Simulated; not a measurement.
# Te: stress in a strained cell

Te is deformed so: equal xx and yy strain of +3 %. What stress and forces result, by LAPW, PAW and all-electron datasets made for the crystal?

Computed with an electronic-structure code (DFT LDA, scalar-relativistic, unless a step's input says otherwise).

## (1) The system as given

The structure is monoclinic, space group C2/m (No. 12). Conventional cell: a = 8.468 Å, b = 4.742 Å, c = 3.959 Å, α = 90.00°, β = 91.89°, γ = 90.00°. Te (site symmetry m) is surrounded by 6 Te at 2.99 to 3.25 Å. Te (site symmetry 2/m) is surrounded by 6 Te at 2.99 to 3.10 Å.

Cell or atoms stand a little off a more symmetric structure (R-3m at a tolerance of 0.3 Å), so results at this geometry aren't those of that ideal crystal.

As a file:

```xyz
3
Lattice="4.2341 -2.3712 0.0000 4.2341 2.3712 0.0000 -0.1305 0.0000 3.9573" Properties=species:S:1:pos:R:3 pbc="T T T"
Te    5.6364    0.0000    2.6712
Te    2.7013    0.0000    1.2861
Te    0.0000    0.0000    0.0000
```

Atoms are numbered in the order of the input: Te1, Te2, Te3.

## (2) After the deformation

Space group C2/m before, C2/m after.

## (3) LAPW, all electrons

input.yaml

```yaml
crystal:
  lattice:
    - [4.361123, -2.442336, 0.0]
    - [4.361123, 2.442336, 0.0]
    - [-0.1343635, 0.0, 3.95735]
  atoms:
    - { symbol: Te, position: [0.676, 0.676, 0.675] }
    - { symbol: Te, position: [0.324, 0.324, 0.325] }
    - { symbol: Te, position: [0.0, 0.0, 0.0] }
kpoints:
  mp_grid: { grid: [8, 8, 8] }
  band_path:
    path:
      - [0.0, 0.0, 0.0]
      - [-0.328497265, 0.328497265, 0.0]
      - [-0.671502735, -0.328497265, 0.0]
      - [-0.5, -0.5, 0.0]
      - [0.0, 0.0, 0.0]
      - [-0.5, -0.5, 0.5]
      - [-0.677370259, -0.322629741, 0.5]
      - [-0.322629741, 0.322629741, 0.5]
      - [0.0, 0.0, 0.5]
    npoints: 5
scf:
  occupations: { method: fermi_dirac, width: 0.05 }
hamiltonian:
  xc: lda
  pseudopotentials: { kind: all_electron, lapw: { basis_error: 0.001 } }
output:
  forces: true
  stress: true
  eigenvalues: true
```

Started as:

```bash
$ dft run input.yaml --threads 1 --pin off --max-ram 6144MiB --backend cpu --events-out ev --progress --plain --runs-dir out
```

Standard output:

```text
LAPW: plane waves up to 7.148 Å⁻¹, error target 1.0e-3 eV per atom; small_component_spin mean_spin; Te in spheres of 1.533 Å, 24 of its electrons in bands, Dirac shells []
Engine: dft
Pseudopotentials: kind: all_electron
Pseudopotential: Te, LAPW, valence charge 24, Koelling and Harmon's equation, gaussian nucleus
Functional definition: SPW92
  exchange = slater_x
  correlation = pw_c
Crystal: 3 atoms, lattice volume = 84.302 Å³
Basis set: ecut = 194.66499890536247 eV, 521 PW (Γ), exchange–correlation at level 2
Bands: 44, of which v1, the nominal top of the filled ones, is band 36 counted from 1 (35 counted from 0)
Symmetry: 4 space group operations
Space group: C2/m (ITA 12), of the structure as read, at distance tolerance 4.4e-5 Å
k-points: 150 of 512
Non-local potential: Te, projectors of the file, none
Initial density: superposition of atomic densities (chi_scale 0.1, normalization cell)
Initial wavefunctions: plane waves of lowest kinetic energy (no species holds an atomic orbital)
Functional: x = slater, c = lda
iter 1 solved again at ethr=4.16e-5 eV; its pass at ethr=1.00e-1 eV (dr2=2.99e-2 eV) is discarded
SCF iter   1: F=—  HF=-554195.075688 eV  |F-HF|=—  |Δ(HF+E_count)|=         —  Δρ=7.88e-3  dr2=3.00e-2  ethr=4.16e-5  ⟨swp⟩=3.0  Hψ=46667  notcnv=0
preconditioner: auto → Kerker (q_TF=auto, 2.658 Å⁻¹)  [metal: Δε(μ)=0.012 eV  Ē_g=10.800 eV  σ=0.050 eV  W_gap=0.06  n_scr=26 (ndim 8)  ℏωp=17.2 eV  f_vac=0.000  D(μ)=1.66/eV (n_scr^D=8)]
SCF iter   2: F=—  HF=-554195.057605 eV  |F-HF|=—  |Δ(HF+E_count)|=   1.81e-2  Δρ=4.88e-3  dr2=1.21e-2  ethr=4.16e-5  ⟨swp⟩=2.0  Hψ=19277  notcnv=0
SCF iter   3: F=—  HF=-554195.056170 eV  |F-HF|=—  |Δ(HF+E_count)|=   1.44e-3  Δρ=1.79e-3  dr2=1.84e-3  ethr=1.68e-5  ⟨swp⟩=2.0  Hψ=19272  notcnv=0
SCF iter   4: F=—  HF=-554195.056371 eV  |F-HF|=—  |Δ(HF+E_count)|=         —  Δρ=6.58e-4  dr2=2.83e-4  ethr=2.56e-6  ⟨swp⟩=2.0  Hψ=19268  notcnv=0
the basis was enlarged: its passes take 115.6 KiB over the memory plan, 1 of 1 planned eigensolver slots
iter 5 solved again at ethr=1.07e-8 eV; its pass at ethr=3.93e-7 eV (dr2=7.72e-6 eV) is discarded
SCF iter   5: F=—  HF=-554195.056382 eV  |F-HF|=—  |Δ(HF+E_count)|=   1.09e-5  Δρ=9.17e-5  dr2=7.72e-6  ethr=1.07e-8  ⟨swp⟩=2.0  Hψ=32684  notcnv=0
SCF iter   6: F=—  HF=-554195.056381 eV  |F-HF|=—  |Δ(HF+E_count)|=   1.12e-6  Δρ=3.64e-5  dr2=1.50e-6  ethr=1.07e-8  ⟨swp⟩=2.0  Hψ=19267  notcnv=0
SCF iter   7: F=—  HF=-554195.056381 eV  |F-HF|=—  |Δ(HF+E_count)|=   2.75e-7  Δρ=1.87e-5  dr2=5.45e-7  ethr=2.09e-9  ⟨swp⟩=2.0  Hψ=19267  notcnv=0
SCF iter   8: F=—  HF=-554195.056381 eV  |F-HF|=—  |Δ(HF+E_count)|=   1.23e-7  Δρ=8.36e-6  dr2=1.20e-7  ethr=7.57e-10  ⟨swp⟩=2.0  Hψ=19267  notcnv=0
SCF iter   9: F=-554195.056381 eV  HF=-554195.056381 eV  |F-HF|=9.90e-9  |Δ(HF+E_count)|=   1.92e-8  Δρ=2.42e-6  dr2=1.22e-8  ethr=1.67e-10  ⟨swp⟩=2.0  Hψ=19270  notcnv=0
SCF 1 converged in 9 iterations: F = -554195.056381 eV  dr2 = 1.22e-8
NSCF: frozen V_eff on 41 k-points
SCF converged after 9 iterations
Free energy (F): -554195.056381 eV
Harris-Foulkes:  -554195.056381 eV  (|F-HF|=9.90e-9)
Internal energy: -554195.042544 eV  (E = F + TS)
E sigma→0 (E₀):  -554195.049462 eV
Entropy (-TS):   -0.013837 eV (-4.612 meV/atom)
Fermi energy:    13.592747 eV
--- Per-component energies (eV) ---
  E_band       = -3165.608733
  E_kinetic    = 585128.806628
  E_xc         = -13910.675559
  E_electrostatic = -1125413.173612  (all electrons and nuclei)
  E_smearing   = -0.013837  (= −TS)
  E_closure    = 0.000000  (closes the sum)
  E_atoms      = -554183.933423  (free atoms, spherical and without spin; not in F)
  Σ components = -554195.056381   (vs F -554195.056381, Δ=0.00e0)
  Basis errors (estimates in eV, not in F): energy 3.2e-4 per atom: plane waves 2.9e-4 (1.6e-4 summed), levels above the bands 6.1e-73, relativity 2.2e-9, radial functions 2.6e-5, core shells 1.7e-9; eigenvalues (radial functions only) 1.8e-6; not estimated: angular momenta, meshes, grids; target (lapw.basis_error) 1.0e-3; muffin-tin radii Te 1.533 Å
--- Forces (eV/Å), atoms counted from 1 ---
  atom   1  Te    -0.22695374     0.00000000    -0.15075338
  atom   2  Te     0.22695374     0.00000000     0.15075338
  atom   3  Te     0.00000000     0.00000000     0.00000000
  max |Σ_I F_I| component: 0.00e0 eV/Å
--- Stress (GPa, compression-positive) ---
       -2.127405       0.000000       0.950663
        0.000000      -1.839217       0.000000
        0.950663       0.000000       3.009149
  P = ⅓ Tr σ = -0.3192 GPa (-3.192 kbar)
--- Band table (eV; the first three rows and the last of 150) ---
  k-point 0: bands = ["-145.7389", "-145.7097", "-145.7097", "-96.0057", "-95.9662", "-95.9590", "-95.9581", "-95.9473", "-95.9469", "-95.8952", "-95.8735", "-95.8733", "-23.6105", "-23.6028", "-23.5735", "-23.5662", "-23.5576", "-23.5469", "-23.5212", "-23.4979", "-23.4876", "-23.4875", "-23.4809", "-23.4796", "-23.4784", "-23.4666", "-23.4636", "-0.6602", "3.9414", "3.9725", "9.2314", "9.4682", "9.9730", "9.9892", "11.8177", "12.1018", "15.1109", "16.4461", "16.7427", "19.4783", "19.8242", "21.2001", "21.3647", "21.4846"]
  k-point 1: bands = ["-145.7389", "-145.7097", "-145.7097", "-96.0057", "-95.9662", "-95.9590", "-95.9581", "-95.9473", "-95.9469", "-95.8952", "-95.8735", "-95.8733", "-23.6100", "-23.6021", "-23.5738", "-23.5670", "-23.5576", "-23.5483", "-23.5216", "-23.4978", "-23.4895", "-23.4869", "-23.4839", "-23.4773", "-23.4754", "-23.4653", "-23.4632", "-0.5380", "3.4456", "4.3788", "9.2901", "9.5591", "10.1149", "10.1173", "10.9668", "12.7730", "14.4661", "15.8282", "16.1407", "18.7969", "19.5831", "19.9041", "21.5309", "22.1098"]
  k-point 2: bands = ["-145.7389", "-145.7097", "-145.7097", "-96.0057", "-95.9662", "-95.9589", "-95.9581", "-95.9473", "-95.9469", "-95.8952", "-95.8735", "-95.8733", "-23.6087", "-23.6004", "-23.5743", "-23.5688", "-23.5581", "-23.5519", "-23.5226", "-23.4976", "-23.4918", "-23.4870", "-23.4854", "-23.4736", "-23.4719", "-23.4626", "-23.4623", "-0.1781", "2.7825", "4.7552", "9.4418", "9.7891", "10.3379", "10.5011", "10.6033", "12.7064", "13.1767", "14.5723", "14.9005", "17.9746", "18.3565", "19.8494", "23.4623", "23.5158"]
  k-point 149: bands = ["-145.7389", "-145.7097", "-145.7097", "-96.0057", "-95.9662", "-95.9590", "-95.9581", "-95.9472", "-95.9470", "-95.8952", "-95.8734", "-95.8734", "-23.6128", "-23.6063", "-23.5626", "-23.5618", "-23.5434", "-23.5433", "-23.5362", "-23.4988", "-23.4968", "-23.4907", "-23.4893", "-23.4852", "-23.4695", "-23.4609", "-23.4556", "1.8598", "2.3077", "2.6148", "7.2795", "9.9068", "9.9861", "10.0015", "10.0826", "14.8602", "14.9961", "15.4928", "16.0034", "20.4379", "20.4736", "20.7756", "20.8418", "22.2905"]
```

Wall time 81 s (1 thread of Arm Neoverse V2, shared host); peak memory 0.73 GiB.

In short: pressure -0.32 GPa; no gap; largest force 0.272 eV/Å.

## (4) PAW with frozen cores

input.yaml

```yaml
crystal:
  lattice:
    - [4.361123, -2.442336, 0.0]
    - [4.361123, 2.442336, 0.0]
    - [-0.1343635, 0.0, 3.95735]
  atoms:
    - { symbol: Te, position: [0.676, 0.676, 0.675] }
    - { symbol: Te, position: [0.324, 0.324, 0.325] }
    - { symbol: Te, position: [0.0, 0.0, 0.0] }
kpoints:
  mp_grid: { grid: [8, 8, 8] }
scf:
  occupations: { method: fermi_dirac, width: 0.05 }
hamiltonian:
  xc: lda
  pseudopotentials: { kind: paw }
output:
  forces: true
  stress: true
  eigenvalues: true
  efg: { contact_densities: true }
```

Started as:

```bash
$ dft run input.yaml --threads 1 --pin off --max-ram 6144MiB --backend cpu --events-out ev --progress --plain --runs-dir out
```

Standard output:

```text
Te: output.efg is read without spin–orbit coupling, which moves field gradients at and beside such atoms by some per cent and up to a factor of two; PAW files take it under magnetization.noncollinear and magnetization.spin_orbit
[... 1 set-up line as earlier in the session ...]
Pseudopotentials: kind: paw
Pseudopotential: Te, paw, valence charge 16, recommended cutoff 420 eV (normal)
[... 3 set-up lines as earlier in the session ...]
Crystal: 3 atoms, lattice volume = 84.302 Å³
Basis set: ecut = 420 eV, 1671 PW (Γ)
Bands: 29, of which v1, the nominal top of the filled ones, is band 24 counted from 1 (23 counted from 0)
[... 2 set-up lines as earlier in the session ...]
k-points: 150 of 512
Non-local potential: Te, projectors of the file, l = 0: 2, l = 1: 2, l = 2: 2, l = 3: 2
PAW form: soft (Blöchl's): semilocal exchange-correlation on the pseudo side does not see the compensation charge
PAW frozen core: Te, regenerated for the run's functional, and the local potential with it (the file was generated under x = pbe(κ = 0.804, μ = 0.2195149727645171), c = pbe(β = 0.06672455060314922))
PAW one-centre angular grid: Te, 590 points (default); XC on 64 Gauss nodes
Initial density: superposition of atomic densities (neutral atoms: chi_scale 0, normalization atom), corrected by the library's trained network
Initial wavefunctions: pseudopotential atomic-orbital guess
[... 1 set-up line as earlier in the session ...]
SCF iter   1: F=—  HF=-20481.326015 eV  |F-HF|=—  |Δ(HF+E_count)|=         —  Δρ=5.08e-3  dr2=8.90e-3  ethr=1.77e-3  ⟨swp⟩=7.4  Hψ=19844  notcnv=0
preconditioner: auto → Kerker (q_TF=auto, 2.484 Å⁻¹)  [metal: Δε(μ)=0.011 eV  Ē_g=8.943 eV  σ=0.050 eV  W_gap=0.05  n_scr=20 (ndim 8)  ℏωp=17.2 eV  f_vac=0.000  D(μ)=1.67/eV (n_scr^D=8)]
SCF iter   2: F=—  HF=-20481.320150 eV  |F-HF|=—  |Δ(HF+E_count)|=   5.87e-3  Δρ=2.80e-3  dr2=3.09e-3  ethr=1.85e-5  ⟨swp⟩=2.0  Hψ=6466  notcnv=0  defer=2
SCF iter   3: F=—  HF=-20481.318972 eV  |F-HF|=—  |Δ(HF+E_count)|=   1.18e-3  Δρ=3.95e-4  dr2=1.79e-4  ethr=6.44e-6  ⟨swp⟩=2.1  Hψ=7954  notcnv=0  defer=2
SCF iter   4: F=—  HF=-20481.318902 eV  |F-HF|=—  |Δ(HF+E_count)|=   7.00e-5  Δρ=9.62e-5  dr2=5.80e-6  ethr=3.73e-7  ⟨swp⟩=2.0  Hψ=7945  notcnv=0  defer=2
SCF iter   5: F=—  HF=-20481.318890 eV  |F-HF|=—  |Δ(HF+E_count)|=   1.27e-5  Δρ=4.09e-5  dr2=1.70e-6  ethr=1.21e-8  ⟨swp⟩=2.0  Hψ=7997  notcnv=0  defer=2
SCF iter   6: F=—  HF=-20481.318889 eV  |F-HF|=—  |Δ(HF+E_count)|=   7.06e-7  Δρ=1.28e-5  dr2=1.89e-7  ethr=3.55e-9  ⟨swp⟩=3.0  Hψ=8051  notcnv=0  defer=2
SCF iter   7: F=-20481.318889 eV  HF=-20481.318889 eV  |F-HF|=7.12e-9  |Δ(HF+E_count)|=   8.26e-8  Δρ=2.36e-6  dr2=9.56e-9  ethr=2.08e-10  ⟨swp⟩=6.6  Hψ=17837  notcnv=0
SCF 1 converged in 7 iterations: F = -20481.318889 eV  dr2 = 9.56e-9
SCF converged after 7 iterations
Free energy (F): -20481.318889 eV
Harris-Foulkes:  -20481.318889 eV  (|F-HF|=7.12e-9)
Internal energy: -20481.305045 eV  (E = F + TS)
E sigma→0 (E₀):  -20481.311967 eV
Entropy (-TS):   -0.013843 eV (-4.614 meV/atom)
Fermi energy:    11.164250 eV
--- Per-component energies (eV) ---
  E_band       = -681.637589
  E_kinetic    = 546.503093
  E_local      = -3146.385082  (includes V_loc(G=0)·N_el)
  E_nonlocal   = -914.988080
  E_hartree    = 2147.609373
  E_xc         = -372.938349
  E_vxc        = -316.257195  (∫ρ·V_xc dr)
  E_paw        = -13528.882095  (= ΣΔE_a)
  E_vpaw       = -1145.725524  (= ΣTr[D̂ρ^β])
  E_aug_tail   = -0.000589  (compensation charges beyond the density's cutoff)
  E_ewald      = -5214.259300
  E_core_change = 2.035984  (= ΣΔE_core)
  E_smearing   = -0.013843  (= −TS)
  E_closure    = 0.000000  (closes the sum)
  Σ components = -20481.318889   (vs F -20481.318889, Δ=0.00e0)
--- Forces (eV/Å), atoms counted from 1 ---
  atom   1  Te    -0.22685868     0.00000000    -0.15066453
  atom   2  Te     0.22685868     0.00000000     0.15066453
  atom   3  Te     0.00000000     0.00000000     0.00000000
  max |Σ_I F_I| component: 0.00e0 eV/Å
--- Stress (GPa, compression-positive) ---
       -2.160696       0.000000       0.950521
        0.000000      -1.870581       0.000000
        0.950521       0.000000       2.990906
  P = ⅓ Tr σ = -0.3468 GPa (-3.468 kbar)
--- PAW observables at the nuclei: V_zz in 10²¹ V/m², potentials from the cell's mean, atoms counted from 1 ---
  atom   1  Te V_zz =   -29.690265   η = 0.1940   by run symmetry: allowed
            electrostatic potential = -8650.046146 V   contact ρ = 1463013.688882 e/Å³
  atom   2  Te V_zz =   -29.690265   η = 0.1940   by run symmetry: allowed
            electrostatic potential = -8650.046146 V   contact ρ = 1463013.688882 e/Å³
  atom   3  Te V_zz =   -33.513409   η = 0.6167   by run symmetry: allowed
            electrostatic potential = -8650.017654 V   contact ρ = 1463016.101754 e/Å³
--- Band table (eV; the first three rows and the last of 150) ---
  k-point 0: bands = ["-26.0667", "-26.0588", "-26.0289", "-26.0207", "-26.0138", "-26.0026", "-25.9715", "-25.9455", "-25.9318", "-25.9290", "-25.9271", "-25.9270", "-25.9233", "-25.9101", "-25.9065", "-3.0884", "1.5117", "1.5428", "6.8023", "7.0394", "7.5446", "7.5609", "9.3915", "9.6758", "12.6839", "14.0135", "14.3095", "17.0503", "17.3963"]
  k-point 1: bands = ["-26.0662", "-26.0582", "-26.0291", "-26.0216", "-26.0138", "-26.0038", "-25.9718", "-25.9452", "-25.9343", "-25.9298", "-25.9282", "-25.9244", "-25.9204", "-25.9092", "-25.9061", "-2.9662", "1.0160", "1.9490", "6.8610", "7.1302", "7.6866", "7.6890", "8.5407", "10.3468", "12.0393", "13.3966", "13.7087", "16.3696", "17.1550"]
  k-point 2: bands = ["-26.0651", "-26.0567", "-26.0296", "-26.0232", "-26.0143", "-26.0069", "-25.9724", "-25.9445", "-25.9375", "-25.9328", "-25.9268", "-25.9207", "-25.9167", "-25.9071", "-25.9052", "-2.6065", "0.3530", "2.3253", "7.0127", "7.3602", "7.9117", "8.0727", "8.1750", "10.2802", "10.7501", "12.1420", "12.4700", "15.5468", "15.9287"]
  k-point 149: bands = ["-26.0689", "-26.0633", "-26.0189", "-26.0175", "-25.9997", "-25.9990", "-25.9843", "-25.9437", "-25.9423", "-25.9349", "-25.9346", "-25.9327", "-25.9124", "-25.9039", "-25.8994", "-0.5693", "-0.1216", "0.1855", "4.8520", "7.4801", "7.5576", "7.5725", "7.6556", "12.4308", "12.5664", "13.0619", "13.5720", "18.0094", "18.0465"]
```

Run time: 16 s. Hardware: 1 thread of Arm Neoverse V2, shared host; peak memory 0.54 GiB.

This run gives: pressure -0.35 GPa; no gap; largest force 0.272 eV/Å; Vzz Te1 -29.69 (η = 0.19), Te3 -33.5 (η = 0.62) (10²¹ V/m²).

[end of part 1 of 2]
